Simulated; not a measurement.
# TeAs: convergence with k mesh

Input of the first run (k mesh 2 × 2 × 2); the others differ in this setting and in those tied to it:

input.yaml

```yaml
crystal:
  lattice:
    - [0.0, 2.967667, 2.967667]
    - [2.967667, 0.0, 2.967667]
    - [2.967667, 2.967667, 0.0]
  atoms:
    - { symbol: Te, position: [0.5, 0.5, 0.5] }
    - { symbol: As, position: [0.0, 0.0, 0.0] }
kpoints:
  mp_grid: { grid: [2, 2, 2] }
scf:
  occupations: { method: fermi_dirac, width: 0.05 }
hamiltonian:
  xc: lda
  pseudopotentials: { kind: all_electron, lapw: { basis_error: 0.001 } }
output:
  forces: true
  stress: true
  eigenvalues: true
```

Potentials or basis: all-electron LAPW, scalar-relativistic.

Run with:

```console
$ dft run input.yaml --threads 1 --pin off --max-ram 3072MiB --backend cpu --events-out ev --progress --plain --runs-dir out
```

The cell comes from a database or a generator and needn't be the stable form of this composition.

Hardware: 1 thread of Arm Neoverse V2, with other jobs on the host.

The values tried are 2 × 2 × 2, 3 × 3 × 3, 4 × 4 × 4, 5 × 5 × 5, 6 × 6 × 6, 8 × 8 × 8, 10 × 10 × 10, 12 × 12 × 12, loosest first. From which on does the energy stay within 1 meV/atom of the tightest run that finished?

From 10 × 10 × 10 on.

| k mesh | energy less the tightest run, at zero smearing (meV/atom) | pressure (GPa) | SCF cycles | CPU time (s) | peak memory (GiB) |
| --- | --- | --- | --- | --- | --- |
| 2 × 2 × 2 | 1026.48 | -0.76 | 9 | 1.5 | 0.23 |
| 3 × 3 × 3 | 68.34 | -5.48 | 8 | 1.6 | 0.23 |
| 4 × 4 × 4 | -31.96 | -4.28 | 7 | 2.2 | 0.24 |
| 5 × 5 × 5 | 7.51 | -3.58 | 7 | 2.4 | 0.24 |
| 6 × 6 × 6 | -7.83 | -4.69 | 7 | 3.4 | 0.25 |
| 8 × 8 × 8 | -4.57 | -3.93 | 7 | 5.7 | 0.28 |
| 10 × 10 × 10 | 0.14 | -4.12 | 6 | 7.8 | 0.33 |
| 12 × 12 × 12 | 0.00 | -4.05 | 6 | 12 | 0.38 |

Against the tightest run, the pressure stays within 0.1 GPa from 10 × 10 × 10 on. Meshes of other sizes hit other points, so gaps and Fermi surfaces needn't settle smoothly. The tightest run that finished is the yardstick and may itself not be fully converged.

Spin-orbit coupling is left out, which matters for the levels of Te.
